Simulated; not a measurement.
**ScGe+ (quintet): PBE0, B3LYP, wB97M-V over a scan of the distance Sc1–Ge2, def2-SVP**

How well do these functionals follow the top wave-function level for ScGe+ (quintet) over a scan of the distance Sc1–Ge2?

The runs use an electronic-structure code, Gaussian basis; def2-SVP, all electrons in the functionals.

Plan: PBE0, B3LYP, wB97M-V, at 2.037 Å; 2.259 Å; 2.557 Å; 2.771 Å; 3.085 Å; 3.463 Å; 4.009 Å; 4.693 Å; 5.623 Å; 6.774 Å; 8.822 Å (not every functional at every point).

55 further runs of the same task are left out: 27 for a known fault of the program, 22 that didn't finish, 6 set aside as unsound or not needed. Runs told in other sessions of the task aren't counted.

**1. The geometry**

The geometry derives from a PBE0/def2-TZVP stationary point (not a proven minimum). One bond is set to the value named and the two fragments are kept rigid. No spin-orbit coupling is included. The filled d shell of Ge may be among the frozen orbitals whatever the setting's name suggests.

2 atoms, charge 1, spin multiplicity 5.

Atoms are counted from 1 here; the program's logs count them from 0.

No contacts short enough for the rule that draws bonds.

No dispersion term is added; wB97M-V holds VV10 nonlocal correlation. B3LYP takes the VWN-RPA correlation.

The geometry shown and the zero of energy belong to the point 3.085 Å. The yardstick, FCI, and other wave-function levels (R restricted, U unrestricted, valence and pair active spaces) come from earlier runs.

**2. PBE0, 2.037 Å**

The input, in.yaml:

```yaml
crystal:
  periodic: [false, false, false]
  atoms:
    - {symbol: Sc, position_ang: [0.000000, 0.000000, 0.000000]}
    - {symbol: Ge, position_ang: [0.000000, 0.000000, 2.037000]}
basis:
  gaussian: {orbitals: def2-SVP}
total_charge: 1
magnetization: {spin_polarized: true, initial_magnetization: 4}
hamiltonian: {xc: {name: PBE0}}
output: {orbitals: {seedname: orbitals}}
```

Command:

```
> dft run in.yaml --threads 1 --pin off --events-out ev --progress --plain --max-ram 2393MiB
```

What it wrote, shortened:

```text
Functional definition: PBE0
  name "PBE0"
  cite "Adamo & Barone, J. Chem. Phys. 110, 6158 (1999) doi:10.1063/1.478522"
  cite "Perdew, Burke & Ernzerhof, Phys. Rev. Lett. 77, 3865 (1996) doi:10.1103/PhysRevLett.77.3865"
  parent pbe
[...]
661 factors; integrals over basis functions are off by at most 7.5e-4 eV
[...]
mean field -77184.91015398 eV, -2836.4931303476 hartree, gradient 3.7e-6 eV, S^2 6.001290; 2 other end points of the search recorded, 0 dependent functions left out
reference -77184.91017681 eV, -2836.4931311865 hartree; 28, 24 occupied and 35, 39 virtual orbitals, 661 factors
Total energy: -77184.91017681 eV, -2836.4931311865 hartree
```

It took 5.5 s on 1 thread of Intel Xeon at 2.60GHz, shared host.

From the report: ⟨S²⟩ of the determinant 6.001 (pure quintet: 6.00).

**3. PBE0, 2.259 Å**

The input, in.yaml:

```yaml
crystal:
  periodic: [false, false, false]
  atoms:
    - {symbol: Sc, position_ang: [0.000000, 0.000000, 0.000000]}
    - {symbol: Ge, position_ang: [0.000000, 0.000000, 2.259000]}
basis:
  gaussian: {orbitals: def2-SVP}
total_charge: 1
magnetization: {spin_polarized: true, initial_magnetization: 4}
hamiltonian: {xc: {name: PBE0}}
output: {forces: true, orbitals: {seedname: orbitals}}
```

Launched as before.

What it wrote, shortened:

```text
Functional definition: PBE0
  name "PBE0"
  cite "Adamo & Barone, J. Chem. Phys. 110, 6158 (1999) doi:10.1063/1.478522"
  cite "Perdew, Burke & Ernzerhof, Phys. Rev. Lett. 77, 3865 (1996) doi:10.1103/PhysRevLett.77.3865"
  parent pbe
[...]
664 factors; integrals over basis functions are off by at most 7.2e-4 eV
[...]
mean field -77186.31660284 eV, -2836.5448163899 hartree, gradient 3.2e-6 eV, S^2 6.001390; 4 other end points of the search recorded, 0 dependent functions left out
[...]
reference -77186.31663333 eV, -2836.5448175105 hartree; 28, 24 occupied and 35, 39 virtual orbitals, 664 factors
Total energy: -77186.31663333 eV, -2836.5448175105 hartree
Atom 0 at     0.000000     0.000000     0.000000 Å, force    -0.000000     0.000000    -3.584191 eV/Å
Atom 1 at     0.000000     0.000000     2.259000 Å, force     0.000000    -0.000000     3.584191 eV/Å
Dipole moment:     0.000000    -0.000000    -1.245062 e Å
```

It took 7 s on 1 thread of Intel Xeon at 2.60GHz, shared host.

From the report: ⟨S²⟩ of the determinant 6.001 (pure quintet: 6.00).

The fields below are evaluated on a grid from the run's orbitals.

Frontier orbitals at PBE0/def2-SVP (alpha spin), with the share of their density that lies nearest to each atom:

```csv
orbital,energy (eV),lies on
HOMO,-10.22,Sc1 89 %; Ge2 11 %
LUMO,-7.30,Sc1 97 %
```

ELF in a plane through or near 2 of the atoms.

Ten even steps from ' ' (0.00) to '@' (0.86):
```
              ..::::::::......                          
            ..--==++++==----::::......                  
          ..::==******++======------::::....            
            ::--++++++======++++++++++++==--::..        
            ..::============++**##********++--::..      
              ..::==--::::==**####****######**++::..    
              ..--**++::..==**##++======**%%%%%%==::    
            ..--##@@@@++..--++++::::::::==##@@@@##--..  
          ..==##%%####%%==--==----**##==::**@@@@%%==..  
        ..--**@@**##==%%**------++****##::++%%@@%%++..  
        ..--**@@**%%**%%##------++++==##::++%%@@%%++..  
          ..==##%%++**%%==--==----####==::**@@@@%%==..  
            ..--##@@@@++::--++++--::::::==##@@@@##--..  
              ..--**++::..==**##++======**%%%%%%==::    
              ..::==--::::==**####****######**++::..    
            ..::============++**####******++--::..      
            ::--++++++======++++++++++++==--::..        
          ..::==******++======------::::::..            
            ..--++++++==----::::......                  
              ..::::::::......                          
```
The map spans 7.5 Å across and 5.2 Å up, centred on the molecule. Atoms in the plane (x, y in Å): Sc1 (-1.1, 0.0), Ge2 (1.1, 0.0).

log10 of the density (e/Å³) in the same plane.

Ten even steps from '0' (-4.0) to '9' (2.0):
```
0001112222222222222221111000
0011222233333333333222221100
0011223333333333333333222110
0112223344444444444433332211
0112233444444444444443332211
1122333445554555555544433221
1122334556655555565555443321
1123345667766556666655444322
1123445678876666788765544322
1223446789977666899865544322
1223456789977666899866554322
1123445678876666788765544322
1123345667766556677665444322
1122334556655555566555443321
1122333455554555555544433221
0112233444444444444443332211
0112223344444444444433332211
0011223333333333333333222110
0011222233333333332222221100
0001112222222222222221111000
```
The map spans 7.5 Å across and 5.2 Å up, centred on the molecule. Atoms in the plane (x, y in Å): Sc1 (-1.1, 0.0), Ge2 (1.1, 0.0).

On the surface of density 0.002 e/bohr³ the electrostatic potential runs from 4.60 V near Ge2 to 11.02 V near Sc1.

The spin density lies nearest to Ge2 53 %; Sc1 47 %.

**4. PBE0, 2.557 Å**

in.yaml: that of step 3 with these lines changed.

```diff
@@ -4,3 +4,3 @@
     - {symbol: Sc, position_ang: [0.000000, 0.000000, 0.000000]}
-    - {symbol: Ge, position_ang: [0.000000, 0.000000, 2.259000]}
+    - {symbol: Ge, position_ang: [0.000000, 0.000000, 2.557200]}
 basis:
```

Launched as before.

What it wrote, shortened:

```text
Functional definition: PBE0
  name "PBE0"
  cite "Adamo & Barone, J. Chem. Phys. 110, 6158 (1999) doi:10.1063/1.478522"
  cite "Perdew, Burke & Ernzerhof, Phys. Rev. Lett. 77, 3865 (1996) doi:10.1103/PhysRevLett.77.3865"
  parent pbe
[...]
664 factors; integrals over basis functions are off by at most 4.3e-4 eV
[...]
mean field -77186.76445394 eV, -2836.5612746144 hartree, gradient 4.7e-6 eV, S^2 6.001433; 5 other end points of the search recorded, 0 dependent functions left out
[...]
reference -77186.76449283 eV, -2836.5612760435 hartree; 28, 24 occupied and 35, 39 virtual orbitals, 664 factors
Total energy: -77186.76449283 eV, -2836.5612760435 hartree
Atom 0 at     0.000000     0.000000     0.000000 Å, force     0.000000     0.000000    -0.002159 eV/Å
Atom 1 at     0.000000     0.000000     2.557200 Å, force    -0.000000    -0.000000     0.002159 eV/Å
Dipole moment:    -0.000000     0.000000    -1.538119 e Å
```

It took 9 s on 1 thread of Intel Xeon at 2.60GHz, shared host.

From the report: ⟨S²⟩ of the determinant 6.001 (pure quintet: 6.00).

The fields below are evaluated on a grid from the run's orbitals.

Frontier orbitals at PBE0/def2-SVP (alpha spin), with the share of their density that lies nearest to each atom:

```csv
orbital,energy (eV),lies on
HOMO,-10.17,Sc1 96 %
LUMO,-7.24,Sc1 96 %
```

ELF in a plane through or near 2 of the atoms.

Values, 10 rows by 14 columns:
```
0.00 0.00 0.00 0.06 0.17 0.15 0.09 0.07 0.06 0.06 0.05 0.02 0.00 0.00
0.00 0.00 0.07 0.44 0.64 0.49 0.32 0.31 0.32 0.34 0.29 0.16 0.04 0.00
0.00 0.00 0.05 0.31 0.62 0.46 0.30 0.45 0.62 0.66 0.64 0.42 0.13 0.01
0.00 0.00 0.01 0.06 0.61 0.46 0.12 0.56 0.57 0.37 0.53 0.77 0.38 0.05
0.00 0.01 0.05 0.45 0.72 0.73 0.17 0.44 0.19 0.64 0.23 0.65 0.64 0.09
0.00 0.01 0.11 0.74 0.51 0.65 0.33 0.40 0.24 0.39 0.35 0.60 0.69 0.10
0.00 0.00 0.01 0.14 0.79 0.69 0.09 0.52 0.33 0.25 0.29 0.73 0.53 0.07
0.00 0.00 0.02 0.14 0.55 0.41 0.21 0.52 0.70 0.63 0.70 0.65 0.23 0.03
0.00 0.00 0.06 0.39 0.65 0.49 0.33 0.41 0.53 0.58 0.53 0.31 0.09 0.01
0.00 0.00 0.02 0.25 0.47 0.36 0.22 0.19 0.16 0.16 0.14 0.07 0.01 0.00
```
The map spans 7.8 Å across and 5.2 Å up, centred on the molecule. Atoms in the plane (x, y in Å): Sc1 (-1.3, 0.0), Ge2 (1.3, 0.0).

On the surface of density 0.002 e/bohr³ the electrostatic potential runs from 4.25 V near Ge2 to 12.26 V near Sc1.

The spin density lies nearest to Ge2 51 %; Sc1 49 %.

**5. PBE0, 2.771 Å**

in.yaml: that of step 4 with these lines changed.

```diff
@@ -4,3 +4,3 @@
     - {symbol: Sc, position_ang: [0.000000, 0.000000, 0.000000]}
-    - {symbol: Ge, position_ang: [0.000000, 0.000000, 2.557200]}
+    - {symbol: Ge, position_ang: [0.000000, 0.000000, 2.771000]}
 basis:
```

The command is unchanged.

What it wrote, shortened:

```text
Functional definition: PBE0
  name "PBE0"
  cite "Adamo & Barone, J. Chem. Phys. 110, 6158 (1999) doi:10.1063/1.478522"
  cite "Perdew, Burke & Ernzerhof, Phys. Rev. Lett. 77, 3865 (1996) doi:10.1103/PhysRevLett.77.3865"
  parent pbe
[...]
664 factors; integrals over basis functions are off by at most 6.2e-4 eV
[...]
mean field -77186.64011352 eV, -2836.5567051879 hartree, gradient 3.3e-6 eV, S^2 6.001437; 4 other end points of the search recorded, 0 dependent functions left out
[...]
reference -77186.64015200 eV, -2836.5567066024 hartree; 28, 24 occupied and 35, 39 virtual orbitals, 664 factors
Total energy: -77186.64015200 eV, -2836.5567066024 hartree
Atom 0 at     0.000000     0.000000     0.000000 Å, force     0.000000    -0.000000     1.029175 eV/Å
Atom 1 at     0.000000     0.000000     2.771000 Å, force    -0.000000     0.000000    -1.029175 eV/Å
Dipole moment:     0.000000     0.000000    -1.732372 e Å
```

It took 10 s on 1 thread of Intel Xeon at 2.60GHz, shared host.

From the report: ⟨S²⟩ of the determinant 6.001 (pure quintet: 6.00).

**6. PBE0, 3.085 Å**

The input, in.yaml:

```yaml
crystal:
  periodic: [false, false, false]
  atoms:
    - {symbol: Sc, position_ang: [0.000000, 0.000000, 0.000000]}
    - {symbol: Ge, position_ang: [0.000000, 0.000000, 3.085000]}
basis:
  gaussian: {orbitals: def2-SVP}
total_charge: 1
magnetization: {spin_polarized: true, initial_magnetization: 4}
hamiltonian: {xc: {name: PBE0}}
output: {orbitals: {seedname: orbitals}}
```

Launched as before.

What it wrote, shortened:

```text
Functional definition: PBE0
  name "PBE0"
  cite "Adamo & Barone, J. Chem. Phys. 110, 6158 (1999) doi:10.1063/1.478522"
  cite "Perdew, Burke & Ernzerhof, Phys. Rev. Lett. 77, 3865 (1996) doi:10.1103/PhysRevLett.77.3865"
  parent pbe
[...]
664 factors; integrals over basis functions are off by at most 5.6e-4 eV
[...]
mean field -77186.22569380 eV, -2836.5414755444 hartree, gradient 1.8e-6 eV, S^2 6.001600; 4 other end points of the search recorded, 0 dependent functions left out
reference -77186.22572692 eV, -2836.5414767616 hartree; 28, 24 occupied and 35, 39 virtual orbitals, 664 factors
Total energy: -77186.22572692 eV, -2836.5414767616 hartree
```

Run time: 8 s. Hardware: 1 thread of Intel Xeon at 2.60GHz, shared host.

From the report: ⟨S²⟩ of the determinant 6.002 (pure quintet: 6.00).

**7. PBE0, 3.463 Å**

The input, in.yaml:

```yaml
crystal:
  periodic: [false, false, false]
  atoms:
    - {symbol: Sc, position_ang: [0.000000, 0.000000, 0.000000]}
    - {symbol: Ge, position_ang: [0.000000, 0.000000, 3.463000]}
basis:
  gaussian: {orbitals: def2-SVP}
total_charge: 1
magnetization: {spin_polarized: true, initial_magnetization: 4}
hamiltonian: {xc: {name: PBE0}}
output: {forces: true, orbitals: {seedname: orbitals}}
```

Launched as before.

What it wrote, shortened:

```text
Functional definition: PBE0
  name "PBE0"
  cite "Adamo & Barone, J. Chem. Phys. 110, 6158 (1999) doi:10.1063/1.478522"
  cite "Perdew, Burke & Ernzerhof, Phys. Rev. Lett. 77, 3865 (1996) doi:10.1103/PhysRevLett.77.3865"
  parent pbe
[...]
664 factors; integrals over basis functions are off by at most 3.8e-4 eV
[...]
mean field -77185.71948354 eV, -2836.5228726605 hartree, gradient 3.1e-7 eV, S^2 6.001964; 7 other end points of the search recorded, 0 dependent functions left out
[...]
reference -77185.71951246 eV, -2836.5228737232 hartree; 28, 24 occupied and 35, 39 virtual orbitals, 664 factors
Total energy: -77185.71951246 eV, -2836.5228737232 hartree
Atom 0 at     0.000000     0.000000     0.000000 Å, force    -0.000000    -0.000000     1.166251 eV/Å
Atom 1 at     0.000000     0.000000     3.463000 Å, force     0.000000     0.000000    -1.166251 eV/Å
Dipole moment:     0.013984    -0.000000    -1.847393 e Å
```

It took 34 s on 1 thread of Intel Xeon at 2.60GHz, shared host.

From the report: ⟨S²⟩ of the determinant 6.002 (pure quintet: 6.00).

From 3.085 Å: +48.8 kJ/mol.

**8. PBE0, 4.009 Å**

The input, in.yaml:

```yaml
crystal:
  periodic: [false, false, false]
  atoms:
    - {symbol: Sc, position_ang: [0.000000, 0.000000, 0.000000]}
    - {symbol: Ge, position_ang: [0.000000, 0.000000, 4.009000]}
basis:
  gaussian: {orbitals: def2-SVP}
total_charge: 1
magnetization: {spin_polarized: true, initial_magnetization: 4}
hamiltonian: {xc: {name: PBE0}}
output: {orbitals: {seedname: orbitals}}
```

Same command.

What it wrote, shortened:

```text
Functional definition: PBE0
  name "PBE0"
  cite "Adamo & Barone, J. Chem. Phys. 110, 6158 (1999) doi:10.1063/1.478522"
  cite "Perdew, Burke & Ernzerhof, Phys. Rev. Lett. 77, 3865 (1996) doi:10.1103/PhysRevLett.77.3865"
  parent pbe
[...]
664 factors; integrals over basis functions are off by at most 2.4e-4 eV
[...]
mean field -77185.39127730 eV, -2836.5108113034 hartree, gradient 2.9e-6 eV, S^2 6.003187; 7 other end points of the search recorded, 0 dependent functions left out
reference -77185.39130486 eV, -2836.5108123163 hartree; 28, 24 occupied and 35, 39 virtual orbitals, 664 factors
Total energy: -77185.39130486 eV, -2836.5108123163 hartree
```

Run time: 41 s. Hardware: 1 thread of Intel Xeon at 2.60GHz, shared host; peak memory 0.25 GiB.

From the report: ⟨S²⟩ of the determinant 6.003 (pure quintet: 6.00).

From 3.085 Å: +80.5 kJ/mol.

**9. PBE0, 4.693 Å**

in.yaml: that of step 8 with these lines changed.

```diff
@@ -4,3 +4,3 @@
     - {symbol: Sc, position_ang: [0.000000, 0.000000, 0.000000]}
-    - {symbol: Ge, position_ang: [0.000000, 0.000000, 4.009000]}
+    - {symbol: Ge, position_ang: [0.000000, 0.000000, 4.693000]}
 basis:
```

The command is unchanged.

What it wrote, shortened:

```text
Functional definition: PBE0
  name "PBE0"
  cite "Adamo & Barone, J. Chem. Phys. 110, 6158 (1999) doi:10.1063/1.478522"
  cite "Perdew, Burke & Ernzerhof, Phys. Rev. Lett. 77, 3865 (1996) doi:10.1103/PhysRevLett.77.3865"
  parent pbe
[...]
664 factors; integrals over basis functions are off by at most 1.4e-4 eV
[...]
mean field -77185.14529660 eV, -2836.5017716794 hartree, gradient 6.0e-8 eV, S^2 6.003109; 19 other end points of the search recorded, 0 dependent functions left out
reference -77185.14532185 eV, -2836.5017726073 hartree; 28, 24 occupied and 35, 39 virtual orbitals, 664 factors
Total energy: -77185.14532185 eV, -2836.5017726073 hartree
```

It took 1.9 min on 1 thread of Intel Xeon at 2.60GHz, shared host; peak memory 0.25 GiB.

From the report: ⟨S²⟩ of the determinant 6.003 (pure quintet: 6.00).

From 3.085 Å: +104.2 kJ/mol.

**10. PBE0, 5.623 Å**

The input, in.yaml:

```yaml
crystal:
  periodic: [false, false, false]
  atoms:
    - {symbol: Sc, position_ang: [0.000000, 0.000000, 0.000000]}
    - {symbol: Ge, position_ang: [0.000000, 0.000000, 5.623000]}
basis:
  gaussian: {orbitals: def2-SVP}
total_charge: 1
magnetization: {spin_polarized: true, initial_magnetization: 4}
hamiltonian: {xc: {name: PBE0}}
output: {forces: true, orbitals: {seedname: orbitals}}
```

Same command.

What it wrote, shortened:

```text
Functional definition: PBE0
  name "PBE0"
  cite "Adamo & Barone, J. Chem. Phys. 110, 6158 (1999) doi:10.1063/1.478522"
  cite "Perdew, Burke & Ernzerhof, Phys. Rev. Lett. 77, 3865 (1996) doi:10.1103/PhysRevLett.77.3865"
  parent pbe
[...]
664 factors; integrals over basis functions are off by at most 1.5e-4 eV
[...]
mean field -77184.94548345 eV, -2836.4944286816 hartree, gradient 1.9e-10 eV, S^2 6.003084; 16 other end points of the search recorded, 0 dependent functions left out
[...]
reference -77184.94552137 eV, -2836.4944300752 hartree; 28, 24 occupied and 35, 39 virtual orbitals, 664 factors
Total energy: -77184.94552137 eV, -2836.4944300752 hartree
Atom 0 at     0.000000     0.000000     0.000000 Å, force     0.000000     0.000000     0.131206 eV/Å
Atom 1 at     0.000000     0.000000     5.623000 Å, force    -0.000000    -0.000000    -0.131206 eV/Å
Dipole moment:     0.000000     0.000000    -2.509913 e Å
```

Wall time 2.4 min (1 thread of Intel Xeon at 2.60GHz, shared host); peak memory 0.26 GiB.

From the report: ⟨S²⟩ of the determinant 6.003 (pure quintet: 6.00).

From 3.085 Å: +123.5 kJ/mol.

**11. B3LYP, 2.037 Å**

The input, in.yaml:

```yaml
crystal:
  periodic: [false, false, false]
  atoms:
    - {symbol: Sc, position_ang: [0.000000, 0.000000, 0.000000]}
    - {symbol: Ge, position_ang: [0.000000, 0.000000, 2.037000]}
basis:
  gaussian: {orbitals: def2-SVP}
total_charge: 1
magnetization: {spin_polarized: true, initial_magnetization: 4}
hamiltonian: {xc: {name: B3LYP}}
```

Same command.

What it wrote, shortened:

```text
Functional definition: B3LYP
  name "B3LYP"
  cite "Stephens, Devlin, Chabalowski & Frisch, J. Phys. Chem. 98, 11623 (1994) doi:10.1021/j100096a001"
  cite "Becke, Phys. Rev. A 38, 3098 (1988) doi:10.1103/PhysRevA.38.3098"
  cite "Lee, Yang & Parr, Phys. Rev. B 37, 785 (1988) doi:10.1103/PhysRevB.37.785"
  cite "Vosko, Wilk & Nusair, Can. J. Phys. 58, 1200 (1980) doi:10.1139/p80-159"
[...]
661 factors; integrals over basis functions are off by at most 7.5e-4 eV
[...]
mean field -77198.63127413 eV, -2836.9973722125 hartree, gradient 9.4e-6 eV, S^2 6.000858; 2 other end points of the search recorded, 0 dependent functions left out
reference -77198.63144363 eV, -2836.9973784416 hartree; 28, 24 occupied and 35, 39 virtual orbitals, 661 factors
Total energy: -77198.63144363 eV, -2836.9973784416 hartree
```

Run time: 4.9 s. Hardware: 1 thread of Intel Xeon at 2.60GHz, shared host.

From the report: ⟨S²⟩ of the determinant 6.001 (pure quintet: 6.00).

**12. B3LYP, 2.259 Å**

in.yaml: that of step 11 with these lines changed.

```diff
@@ -4,3 +4,3 @@
     - {symbol: Sc, position_ang: [0.000000, 0.000000, 0.000000]}
-    - {symbol: Ge, position_ang: [0.000000, 0.000000, 2.037000]}
+    - {symbol: Ge, position_ang: [0.000000, 0.000000, 2.259000]}
 basis:
```

Launched as before.

What it wrote, shortened:

```text
Functional definition: B3LYP
  name "B3LYP"
  cite "Stephens, Devlin, Chabalowski & Frisch, J. Phys. Chem. 98, 11623 (1994) doi:10.1021/j100096a001"
  cite "Becke, Phys. Rev. A 38, 3098 (1988) doi:10.1103/PhysRevA.38.3098"
  cite "Lee, Yang & Parr, Phys. Rev. B 37, 785 (1988) doi:10.1103/PhysRevB.37.785"
  cite "Vosko, Wilk & Nusair, Can. J. Phys. 58, 1200 (1980) doi:10.1139/p80-159"
[...]
664 factors; integrals over basis functions are off by at most 7.2e-4 eV
[...]
mean field -77200.06343636 eV, -2837.0500032037 hartree, gradient 6.9e-6 eV, S^2 6.000842; 2 other end points of the search recorded, 0 dependent functions left out
reference -77200.06362619 eV, -2837.0500101799 hartree; 28, 24 occupied and 35, 39 virtual orbitals, 664 factors
Total energy: -77200.06362619 eV, -2837.0500101799 hartree
```

It took 8 s on 1 thread of Intel Xeon at 2.60GHz, shared host.

From the report: ⟨S²⟩ of the determinant 6.001 (pure quintet: 6.00).

**13. B3LYP, 2.557 Å**

in.yaml: that of step 12 with these lines changed.

```diff
@@ -4,3 +4,3 @@
     - {symbol: Sc, position_ang: [0.000000, 0.000000, 0.000000]}
-    - {symbol: Ge, position_ang: [0.000000, 0.000000, 2.259000]}
+    - {symbol: Ge, position_ang: [0.000000, 0.000000, 2.557200]}
 basis:
```

The command is unchanged.

What it wrote, shortened:

```text
Functional definition: B3LYP
  name "B3LYP"
  cite "Stephens, Devlin, Chabalowski & Frisch, J. Phys. Chem. 98, 11623 (1994) doi:10.1021/j100096a001"
  cite "Becke, Phys. Rev. A 38, 3098 (1988) doi:10.1103/PhysRevA.38.3098"
  cite "Lee, Yang & Parr, Phys. Rev. B 37, 785 (1988) doi:10.1103/PhysRevB.37.785"
  cite "Vosko, Wilk & Nusair, Can. J. Phys. 58, 1200 (1980) doi:10.1139/p80-159"
[...]
664 factors; integrals over basis functions are off by at most 4.3e-4 eV
[...]
mean field -77200.53263217 eV, -2837.0672458317 hartree, gradient 5.3e-6 eV, S^2 6.000884; 4 other end points of the search recorded, 0 dependent functions left out
reference -77200.53284814 eV, -2837.0672537686 hartree; 28, 24 occupied and 35, 39 virtual orbitals, 664 factors
Total energy: -77200.53284814 eV, -2837.0672537686 hartree
```

Run time: 12 s. Hardware: 1 thread of Intel Xeon at 2.60GHz, shared host.

From the report: ⟨S²⟩ of the determinant 6.001 (pure quintet: 6.00).

(Continued in part 2 of 3.)
